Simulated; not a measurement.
# ZrOs3: single points about a listed cell

A set of self-consistent runs on ZrOs3 under random distortions, further strains and shifts, distortions that keep the symmetry, to map its energy surface near the listed cell.

Computed with an electronic-structure code (DFT PBEsol, scalar-relativistic, plane waves, PAW, unless a step's input says otherwise).

## (1) Starting point

Symmetry: Pm-3m, No. 221, cubic system. The conventional cell has a = 3.997 Å, b = 3.997 Å, c = 3.997 Å, α = 90.00°, β = 90.00°, γ = 90.00°. Zr (site symmetry m-3m) is surrounded by 12 Os at 2.83 Å. Os (site symmetry 4/mmm) has 8 Os at 2.83 Å and 4 Zr at 2.83 Å as nearest neighbours.

Coordinates:

```xyz
4
Lattice="3.9966 0.0000 0.0000 0.0000 3.9966 0.0000 0.0000 0.0000 3.9966" Properties=species:S:1:pos:R:3 pbc="T T T"
Zr    0.0000    0.0000    3.9966
Os    1.9983    1.9983    0.0000
Os    1.9983    0.0000    1.9983
Os    3.9966    1.9983    1.9983
```

The structure comes from the Materials Project (structure only).

## (2) A distortion of lower symmetry

What differs from the listed cell: strain xx, yy, zz, yz, xz, xy = +5.8, +2.8, +5.8, +0.0, +0.0, +0.0 %; atoms moved by 0.25 Å root mean square, at most 0.34 Å.

input.yaml reads:

```yaml
crystal:
  lattice:
    - [4.2276696603, 0.0, 0.0017584983]
    - [0.0, 4.1077720503, 0.0]
    - [0.0017584983, 0.0, 4.2276696603]
  atoms:
    - { symbol: Zr, position: [-0.0600634832, 0.0, 0.0600634832] }
    - { symbol: Os, position: [0.5199057337, 0.5, 0.0187519535] }
    - { symbol: Os, position: [0.5589097029, 0.0, 0.4410902971] }
    - { symbol: Os, position: [-0.0187519535, 0.5, 0.4800942663] }
basis:
  ecutwfc: 420
kpoints:
  mp_grid: { grid: [10, 10, 10] }
hamiltonian:
  xc: pbesol
scf:
  occupations: { method: gaussian, width: 0.1 }
output:
  forces: true
  stress: true
  eigenvalues: true
  write_density: true
  write_potential: true
  elf: true
  volumetric_format: npy
```

On the command line:

```bash
dft run input.yaml --threads 1 --pin off --max-ram 1331MiB --backend cpu --events-out ev --progress --plain --runs-dir out
```

The program printed, cut to the lines that bear on the results:

```text
Warning: RAYON_NUM_THREADS=1 ignored (pool sized by the plan → 1); use --threads N
[...]
Pseudopotentials: kind: paw
Pseudopotential: Zr, paw, valence charge 12, recommended cutoff 420 eV (normal), Zr.paw
Pseudopotential: Os, paw, valence charge 16, recommended cutoff 420 eV (normal), Os.paw
Functional definition: PBEsol
[...]
Crystal: 4 atoms, lattice volume = 73.419 Å³
Basis set: ecut = 420 eV, 1401 PW (Γ), exchange–correlation on 60×60×60 points (8 copies of the dense FFT grid, shifted against one another)
Bands: 36, of which v1, the nominal top of the filled ones, is band 30 counted from 1 (29 counted from 0)
Symmetry: 4 space group operations
Space group: Amm2 (ITA 38), of the structure as read, at distance tolerance 4.2e-5 Å
k-points: 186 of 1000 (time reversal used)
[...]
SCF iter   1: F=—  HF=-37878.669907 eV  |F-HF|=—  |Δ(HF+E_count)|=         —  Δρ=8.65e-3  dr2=3.82e-2  ethr=1.77e-3  ⟨swp⟩=4.4  Hψ=22296  notcnv=0
[...]
SCF iter   6: F=-37878.666234 eV  HF=-37878.666234 eV  |F-HF|=1.94e-8  |Δ(HF+E_count)|=   1.82e-7  Δρ=7.58e-6  dr2=5.43e-8  ethr=1.67e-10  ⟨swp⟩=10.1  Hψ=42501  notcnv=0
[...]
SCF converged after 6 iterations
Free energy (F): -37878.666234 eV
[...]
E sigma→0 (E₀):  -37878.653287 eV
Entropy (-TS):   -0.025893 eV (-6.473 meV/atom)
Fermi energy:    17.971947 eV
[...]
--- Forces (eV/Å), atoms counted from 1 ---
  atom   1  Zr     4.72794405     0.00000000    -4.72794405
  atom   2  Os    -1.18256364     0.00000000    -0.26633885
  atom   3  Os    -3.81171280     0.00000000     3.81171280
  atom   4  Os     0.26633885     0.00000000     1.18256364
[...]
--- Stress (GPa, compression-positive) ---
      -14.373731       0.000000     -10.907468
        0.000000     -17.573949       0.000000
      -10.907468       0.000000     -14.373731
  P = ⅓ Tr σ = -15.4405 GPa (-154.405 kbar)
--- Band table (eV; the first three rows and the last of 186) ---
[...]
```

Wall time 21 s (1 thread of an x86-64 CPU, shared host); peak memory 0.74 GiB.

The maps below are laid out on this run's own conventional cell (a, b, c = 4.108, 5.981, 5.976 Å).

Density in a lattice plane of the grid's cell (edges 5.98 and 5.98 Å, at 0.000 of the third edge), which holds Zr and Os.

Ten even steps from '0' (0.09 e/Å³) to '9' (7.89 e/Å³):
```
321000000379997300000012
000000000269996200000000
000000000135653100000000
000000000011211000000000
000000000001110000000000
000000000001110000000000
000000000123432100000000
100000000145454100000000
542000000244344200000024
985200000134543100000258
997300000012321000000379
996200000000000000000269
653100000000000000000135
211000000000000000000011
110000000000000000000001
110000000000000000000001
432100000000000000000123
454100000000100000000145
344200000024542000000244
543100000258985200000134
```
Columns run along the first of these edges and rows up along the second, over one cell in 24 and 20 even steps from the bottom left corner. Atoms in the plane (fractional): Zr at (0.00, 0.06), Zr at (0.50, 0.56), Os at (0.00, 0.44), Os at (0.50, 0.94).

ELF in the same plane.

Ten even steps from ' ' (0.07) to '@' (0.82):
```
@@@@##--  ..------**%%++--++%%**------..  --##@@
##++--    ..------++####++####++------..    --++
....      ::----::--**##%%##**--::----::      ..
        ..::::------==++**++==------::::..      
    ........::::::----======----::::::........  
................  ..--++**++--..  ..............
--::::::::::..    ==##%%%%%%##==    ..::::::::::
++==--::::::..  ::##@@**--**@@##::  ..::::::--==
%%##++--::--::  --%%%%--  --%%%%--  ::--::--++##
######++----::  ::##@@%%**%%@@##::  ::----++####
--++%%**------..  --##@@@@@@##--  ..------**%%++
++####++------..    --++##++--    ..------++####
%%##**--::----::      ......      ::----::--**##
**++==------::::..              ..::::------==++
====----::::::........      ........::::::----==
**++--..  ..............................  ..--++
%%%%##==    ..::::::::::--::::::::::..    ==##%%
--**@@##::  ..::::::--==++==--::::::..  ::##@@**
  --%%%%--  ::--::--++##%%##++--::--::  --%%%%--
**%%@@##::  ::----++##########++----::  ::##@@%%
```
Columns run along the first of these edges and rows up along the second, over one cell in 24 and 20 even steps from the bottom left corner. Atoms in the plane (fractional): Zr at (0.00, 0.06), Zr at (0.50, 0.56), Os at (0.00, 0.44), Os at (0.50, 0.94).

Both are smooth fields of the valence electrons: close to the nuclei they are not physical.

Maxima of ELF outside the ion cores: 0.46 between the atoms, 1.4 Å from Os.

## (3) Variant: mp_grid.shift [0.5, 0.5, 0.5]

input.yaml: that of step 2 with these lines changed.

```diff
@@ -13,3 +13,3 @@
 kpoints:
-  mp_grid: { grid: [10, 10, 10] }
+  mp_grid: { grid: [10, 10, 10], shift: [0.5, 0.5, 0.5] }
 hamiltonian:
@@ -20,7 +20,3 @@
   forces: true
+  eigenvalues: true
   stress: true
-  eigenvalues: true
-  write_density: true
-  write_potential: true
-  elf: true
-  volumetric_format: npy
```

On the command line:

```bash
dft run input.yaml --threads 1 --pin off --max-ram 1331MiB --backend cpu --events-out ev --progress --plain --runs-dir out
```

The program printed, cut to the lines that bear on the results:

```text
Warning: RAYON_NUM_THREADS=1 ignored (pool sized by the plan → 1); use --threads N
[...]
[... 4 set-up lines as earlier in the session ...]
[...]
Crystal: 4 atoms, lattice volume = 73.419 Å³
Basis set: ecut = 420 eV, 1401 PW (Γ), exchange–correlation on 60×60×60 points (8 copies of the dense FFT grid, shifted against one another)
Bands: 36, of which v1, the nominal top of the filled ones, is band 30 counted from 1 (29 counted from 0)
[... 2 set-up lines as earlier in the session ...]
k-points: 150 of 1000 (time reversal used)
[...]
SCF iter   1: F=—  HF=-37878.671829 eV  |F-HF|=—  |Δ(HF+E_count)|=         —  Δρ=8.63e-3  dr2=3.54e-2  ethr=1.77e-3  ⟨swp⟩=4.3  Hψ=17907  notcnv=0
[...]
SCF iter   6: F=-37878.668121 eV  HF=-37878.668121 eV  |F-HF|=1.92e-8  |Δ(HF+E_count)|=   2.17e-7  Δρ=8.01e-6  dr2=5.78e-8  ethr=1.67e-10  ⟨swp⟩=4.8  Hψ=22503  notcnv=0
[...]
SCF converged after 6 iterations
Free energy (F): -37878.668121 eV
[...]
E sigma→0 (E₀):  -37878.656356 eV
Entropy (-TS):   -0.023531 eV (-5.883 meV/atom)
Fermi energy:    17.981554 eV
[...]
--- Forces (eV/Å), atoms counted from 1 ---
  atom   1  Zr     4.73327172     0.00000000    -4.73327172
  atom   2  Os    -1.18723385     0.00000000    -0.29120077
  atom   3  Os    -3.83723216     0.00000000     3.83723216
  atom   4  Os     0.29120077     0.00000000     1.18723385
[...]
--- Stress (GPa, compression-positive) ---
      -14.333053       0.000000     -10.972136
        0.000000     -17.783860       0.000000
      -10.972136       0.000000     -14.333053
  P = ⅓ Tr σ = -15.4833 GPa (-154.833 kbar)
--- Band table (eV; the first three rows and the last of 150) ---
[...]
```

It took 13 s on 1 thread of an x86-64 CPU, shared host; peak memory 0.71 GiB.

```
    run     ending  energy change  pressure (GPa)  gap (eV)  force (eV/Å)  cycles  time
 step 2  converged              0           -15.4      0.00          6.69       6  21 s
variant  converged  -0.5 meV/atom           -15.5      0.00          6.69       6  13 s
```

Changing the k-point mesh hardly moves the energy: -0.5 meV/atom.

## (4) A change within the space group

Against the listed cell: strain xx, yy, zz, yz, xz, xy = +4.9, +4.9, +4.9, +0.0, +0.0, +0.0 %.

input.yaml reads:

```yaml
crystal:
  lattice:
    - [4.1926995241, 0.0, 0.0]
    - [0.0, 4.1926995241, 0.0]
    - [0.0, 0.0, 4.1926995241]
  atoms:
    - { symbol: Zr, position: [0.0, 0.0, 0.0] }
    - { symbol: Os, position: [0.5, 0.5, 0.0] }
    - { symbol: Os, position: [0.5, 0.0, 0.5] }
    - { symbol: Os, position: [0.0, 0.5, 0.5] }
basis:
  ecutwfc: 420
kpoints:
  mp_grid: { grid: [10, 10, 10] }
hamiltonian:
  xc: pbesol
scf:
  occupations: { method: gaussian, width: 0.1 }
output:
  forces: true
  stress: true
  eigenvalues: true
```

On the command line:

```bash
dft run input.yaml --threads 1 --pin off --max-ram 1331MiB --backend cpu --events-out ev --progress --plain --runs-dir out
```

The program printed, cut to the lines that bear on the results:

```text
Warning: RAYON_NUM_THREADS=1 ignored (pool sized by the plan → 1); use --threads N
[...]
[... 4 set-up lines as earlier in the session ...]
[...]
Crystal: 4 atoms, lattice volume = 73.702 Å³
Basis set: ecut = 420 eV, 1419 PW (Γ), exchange–correlation on 60×60×60 points (8 copies of the dense FFT grid, shifted against one another)
Bands: 36, of which v1, the nominal top of the filled ones, is band 30 counted from 1 (29 counted from 0)
Symmetry: 48 space group operations
Space group: Pm-3m (ITA 221), of the structure as read, at distance tolerance 4.2e-5 Å
k-points: 56 of 1000
[...]
SCF iter   1: F=—  HF=-37880.184297 eV  |F-HF|=—  |Δ(HF+E_count)|=         —  Δρ=6.78e-3  dr2=1.97e-2  ethr=1.77e-3  ⟨swp⟩=3.9  Hψ=6186  notcnv=0
[...]
SCF iter   6: F=-37880.181044 eV  HF=-37880.181044 eV  |F-HF|=1.26e-9  |Δ(HF+E_count)|=   1.58e-7  Δρ=6.17e-6  dr2=1.98e-8  ethr=1.67e-10  ⟨swp⟩=5.9  Hψ=7997  notcnv=0
[...]
SCF converged after 6 iterations
Free energy (F): -37880.181044 eV
[...]
E sigma→0 (E₀):  -37880.164812 eV
Entropy (-TS):   -0.032464 eV (-8.116 meV/atom)
Fermi energy:    17.892956 eV
[...]
--- Forces (eV/Å), atoms counted from 1 ---
  atom   1  Zr    -0.00000000     0.00000000     0.00000000
  atom   2  Os     0.00000000     0.00000000     0.00000000
  atom   3  Os     0.00000000    -0.00000000    -0.00000000
  atom   4  Os     0.00000000    -0.00000000    -0.00000000
[...]
--- Stress (GPa, compression-positive) ---
      -36.314505       0.000000       0.000000
       -0.000000     -36.314505       0.000000
        0.000000       0.000000     -36.314505
  P = ⅓ Tr σ = -36.3145 GPa (-363.145 kbar)
--- Band table (eV; the first three rows and the last of 56) ---
[...]
```

Run time: 3.4 s. Hardware: 1 thread of an x86-64 CPU, shared host; peak memory 0.58 GiB.

## (5) Random moves and strain, cell strained

Against the listed cell: strain xx, yy, zz, yz, xz, xy = -0.4, +0.4, -1.3, +1.0, +3.0, +1.3 %; atoms moved by 0.15 Å root mean square, at most 0.22 Å.

input.yaml reads:

```yaml
crystal:
  lattice:
    - [3.981839594, 0.0511163477, 0.11989761]
    - [0.0511163477, 4.0124934163, 0.0406053239]
    - [0.11989761, 0.0406053239, 3.9436721881]
  atoms:
    - { symbol: Zr, position: [0.0233123913, 0.0120277627, -0.0079192571] }
    - { symbol: Os, position: [0.4859955507, 0.4588223652, -0.0348697526] }
    - { symbol: Os, position: [0.4854400767, 0.0244083264, 0.5225942786] }
    - { symbol: Os, position: [0.0052494791, 0.5047390436, 0.5201947312] }
basis:
  ecutwfc: 420
kpoints:
  mp_grid: { grid: [10, 10, 10] }
hamiltonian:
  xc: pbesol
scf:
  occupations: { method: gaussian, width: 0.1 }
output:
  forces: true
  stress: true
  eigenvalues: true
```

On the command line:

```bash
dft run input.yaml --threads 1 --pin off --max-ram 1331MiB --backend cpu --events-out ev --progress --plain --runs-dir out
```

The program printed, cut to the lines that bear on the results:

```text
Warning: RAYON_NUM_THREADS=1 ignored (pool sized by the plan → 1); use --threads N
[...]
[... 4 set-up lines as earlier in the session ...]
[...]
Crystal: 4 atoms, lattice volume = 62.934 Å³
Basis set: ecut = 420 eV, 1245 PW (Γ), exchange–correlation on 54×54×54 points (8 copies of the dense FFT grid, shifted against one another)
Bands: 36, of which v1, the nominal top of the filled ones, is band 30 counted from 1 (29 counted from 0)
Symmetry: 1 space group operations
Space group: P1 (ITA 1), of the structure as read, at distance tolerance 4.0e-5 Å
k-points: 504 of 1000 (time reversal used)
[...]
SCF iter   1: F=—  HF=-37881.055304 eV  |F-HF|=—  |Δ(HF+E_count)|=         —  Δρ=9.28e-3  dr2=3.52e-2  ethr=1.77e-3  ⟨swp⟩=4.9  Hψ=61117  notcnv=0
[...]
SCF iter   6: F=-37881.050783 eV  HF=-37881.050783 eV  |F-HF|=2.02e-9  |Δ(HF+E_count)|=   2.42e-8  Δρ=3.66e-6  dr2=6.57e-9  ethr=1.67e-10  ⟨swp⟩=6.3  Hψ=62800  notcnv=0
[...]
SCF converged after 6 iterations
Free energy (F): -37881.050783 eV
[...]
E sigma→0 (E₀):  -37881.040358 eV
Entropy (-TS):   -0.020850 eV (-5.212 meV/atom)
Fermi energy:    21.731165 eV
[...]
--- Forces (eV/Å), atoms counted from 1 ---
  atom   1  Zr    -2.21577914    -1.73724599     2.19993712
  atom   2  Os     0.71333735     2.04556847     1.07811892
  atom   3  Os     1.83850283    -1.16515086    -2.19845640
  atom   4  Os    -0.33605838     0.85684168    -1.07961013
[...]
--- Stress (GPa, compression-positive) ---
        4.528207      -0.858054      -8.282571
       -0.858055       1.185094       2.179296
       -8.282570       2.179295       3.521134
  P = ⅓ Tr σ = 3.0781 GPa (30.781 kbar)
--- Band table (eV; the first three rows and the last of 504) ---
[...]
```

Wall time 36 s (1 thread of an x86-64 CPU, shared host); peak memory 1.1 GiB.

## (6) Random moves and strain, cell strained

The change: strain xx, yy, zz, yz, xz, xy = -4.7, -3.1, -3.4, +0.2, -0.3, +0.5 %; atoms moved by 0.15 Å root mean square, at most 0.23 Å.

input.yaml reads:

```yaml
crystal:
  lattice:
    - [3.8067890834, 0.0204625254, -0.0117099999]
    - [0.0204625254, 3.87301253, 0.0082729351]
    - [-0.0117099999, 0.0082729351, 3.8604232809]
  atoms:
    - { symbol: Zr, position: [-0.0214958413, -0.0520293941, -0.0069559352] }
    - { symbol: Os, position: [0.4974928608, 0.4978206405, 0.0001551324] }
    - { symbol: Os, position: [0.5070335013, 0.0437072932, 0.5069234074] }
    - { symbol: Os, position: [0.0169694792, 0.5105014604, 0.4998748933] }
basis:
  ecutwfc: 420
kpoints:
  mp_grid: { grid: [10, 10, 10] }
hamiltonian:
  xc: pbesol
scf:
  occupations: { method: gaussian, width: 0.1 }
output:
  forces: true
  stress: true
  eigenvalues: true
```

On the command line:

```bash
dft run input.yaml --threads 1 --pin off --max-ram 1331MiB --backend cpu --events-out ev --progress --plain --runs-dir out
```

The program printed, cut to the lines that bear on the results:

```text
Warning: RAYON_NUM_THREADS=1 ignored (pool sized by the plan → 1); use --threads N
[...]
[... 4 set-up lines as earlier in the session ...]
[...]
Crystal: 4 atoms, lattice volume = 56.915 Å³
Basis set: ecut = 420 eV, 1111 PW (Γ), exchange–correlation on 54×54×54 points (8 copies of the dense FFT grid, shifted against one another)
Bands: 36, of which v1, the nominal top of the filled ones, is band 30 counted from 1 (29 counted from 0)
[... 1 set-up line as earlier in the session ...]
Space group: P1 (ITA 1), of the structure as read, at distance tolerance 3.8e-5 Å
k-points: 504 of 1000 (time reversal used)
[...]
SCF iter   1: F=—  HF=-37880.895875 eV  |F-HF|=—  |Δ(HF+E_count)|=         —  Δρ=7.54e-3  dr2=2.53e-2  ethr=1.77e-3  ⟨swp⟩=5.1  Hψ=60682  notcnv=0
[...]
SCF iter   6: F=-37880.892080 eV  HF=-37880.892080 eV  |F-HF|=1.13e-9  |Δ(HF+E_count)|=   5.35e-8  Δρ=3.16e-6  dr2=4.06e-9  ethr=1.67e-10  ⟨swp⟩=6.6  Hψ=65964  notcnv=0
[...]
SCF converged after 6 iterations
Free energy (F): -37880.892080 eV
[...]
E sigma→0 (E₀):  -37880.883168 eV
Entropy (-TS):   -0.017825 eV (-4.456 meV/atom)
Fermi energy:    24.445298 eV
[...]
--- Forces (eV/Å), atoms counted from 1 ---
  atom   1  Zr     1.47869541     3.69688233     0.73901616
  atom   2  Os    -0.29763515    -0.99365969     0.20382187
  atom   3  Os    -0.73544541    -1.17742428    -0.65234089
  atom   4  Os    -0.44561877    -1.52579447    -0.29049849
[...]
--- Stress (GPa, compression-positive) ---
       35.401116      -3.636391       1.914355
       -3.636391      31.262172      -0.292294
        1.914355      -0.292294      33.164053
  P = ⅓ Tr σ = 33.2758 GPa (332.758 kbar)
--- Band table (eV; the first three rows and the last of 504) ---
[...]
```

It took 33 s on 1 thread of an x86-64 CPU, shared host; peak memory 1.1 GiB.

## (7) A change within a subgroup

Against the listed cell: strain xx, yy, zz, yz, xz, xy = +0.9, +0.9, +0.9, +4.0, -4.0, -4.0 %; atoms moved by 0.10 Å root mean square, at most 0.10 Å.

input.yaml reads:

```yaml
crystal:
  lattice:
    - [4.033155771, -0.15986348, -0.15986348]
    - [-0.15986348, 4.033155771, 0.15986348]
    - [-0.15986348, 0.15986348, 4.033155771]
  atoms:
    - { symbol: Zr, position: [-0.0146426294, 0.0146426294, 0.0146426294] }
    - { symbol: Os, position: [0.5144454097, 0.4855545903, 0.01424819] }
    - { symbol: Os, position: [0.5144454097, 0.01424819, 0.4855545903] }
    - { symbol: Os, position: [-0.01424819, 0.4855545903, 0.4855545903] }
basis:
  ecutwfc: 420
kpoints:
  mp_grid: { grid: [9, 9, 9] }
hamiltonian:
  xc: pbesol
scf:
  occupations: { method: gaussian, width: 0.1 }
output:
  forces: true
  stress: true
  eigenvalues: true
```

On the command line:

```bash
dft run input.yaml --threads 1 --pin off --max-ram 1331MiB --backend cpu --events-out ev --progress --plain --runs-dir out
```

The program printed, cut to the lines that bear on the results:

```text
Warning: RAYON_NUM_THREADS=1 ignored (pool sized by the plan → 1); use --threads N
[...]
[... 4 set-up lines as earlier in the session ...]
[...]
Crystal: 4 atoms, lattice volume = 65.304 Å³
Basis set: ecut = 420 eV, 1299 PW (Γ), exchange–correlation on 60×60×60 points (8 copies of the dense FFT grid, shifted against one another)
Bands: 36, of which v1, the nominal top of the filled ones, is band 30 counted from 1 (29 counted from 0)
Symmetry: 6 space group operations
Space group: R3m (ITA 160), of the structure as read, at distance tolerance 4.0e-5 Å
k-points: 85 of 729 (time reversal used)
[...]
SCF iter   1: F=—  HF=-37880.820175 eV  |F-HF|=—  |Δ(HF+E_count)|=         —  Δρ=7.32e-3  dr2=2.15e-2  ethr=1.77e-3  ⟨swp⟩=4.8  Hψ=9958  notcnv=0
[...]
SCF iter   6: F=-37880.816966 eV  HF=-37880.816966 eV  |F-HF|=2.95e-9  |Δ(HF+E_count)|=   4.90e-8  Δρ=3.69e-6  dr2=8.54e-9  ethr=1.67e-10  ⟨swp⟩=6.0  Hψ=11279  notcnv=0
[...]
SCF converged after 6 iterations
Free energy (F): -37880.816966 eV
[...]
E sigma→0 (E₀):  -37880.808536 eV
Entropy (-TS):   -0.016862 eV (-4.215 meV/atom)
Fermi energy:    20.854347 eV
[...]
--- Forces (eV/Å), atoms counted from 1 ---
  atom   1  Zr     0.87198662    -0.87198662    -0.87198662
  atom   2  Os    -1.10033912     1.10033912    -1.32868488
  atom   3  Os    -1.10033912    -1.32868488     1.10033912
  atom   4  Os     1.32868488     1.10033912     1.10033912
[...]
--- Stress (GPa, compression-positive) ---
       -7.463327      10.563431      10.563431
       10.563431      -7.463327     -10.563431
       10.563431     -10.563431      -7.463327
  P = ⅓ Tr σ = -7.4633 GPa (-74.633 kbar)
--- Band table (eV; the first three rows and the last of 85) ---
[...]
```

It took 6.9 s on 1 thread of an x86-64 CPU, shared host; peak memory 0.6 GiB.

## (8) Summary of results

| step | case | energy (meV/atom) | pressure (GPa) | largest force (eV/Å) | gap on the mesh (eV) |
| --- | --- | --- | --- | --- | --- |
| 2 | a distortion of lower symmetry | +0.0 | -15.4 | 6.69 | 0.00 |
| 4 | a change within the space group | -377.9 | -36.3 | 0.00 | 0.00 |
| 5 | random moves and strain, cell strained | -596.8 | 3.1 | 3.57 | 0.00 |
| 6 | random moves and strain, cell strained | -557.5 | 33.3 | 4.05 | 0.00 |
| 7 | a change within a subgroup | -538.8* | -7.5 | 2.05 | 0.00 |

Energies are counted from step 2, with the smearing taken to zero; a star marks another k mesh, which can shift energies by itself, so starred rows don't rank against the others. A gap of 0.00 means none on the mesh at this level.

In words: Among the distorted cells of the listed formula and level the largest force, 6.69 eV/Å, acts on Zr1 in step 2. The pressure is 33.3 GPa in the smallest cell and -36.3 GPa in the largest; between them shape and moved atoms count too. The distorted cells of the listed formula and level show no gap on the mesh. The runs treat Os without spin-orbit coupling.
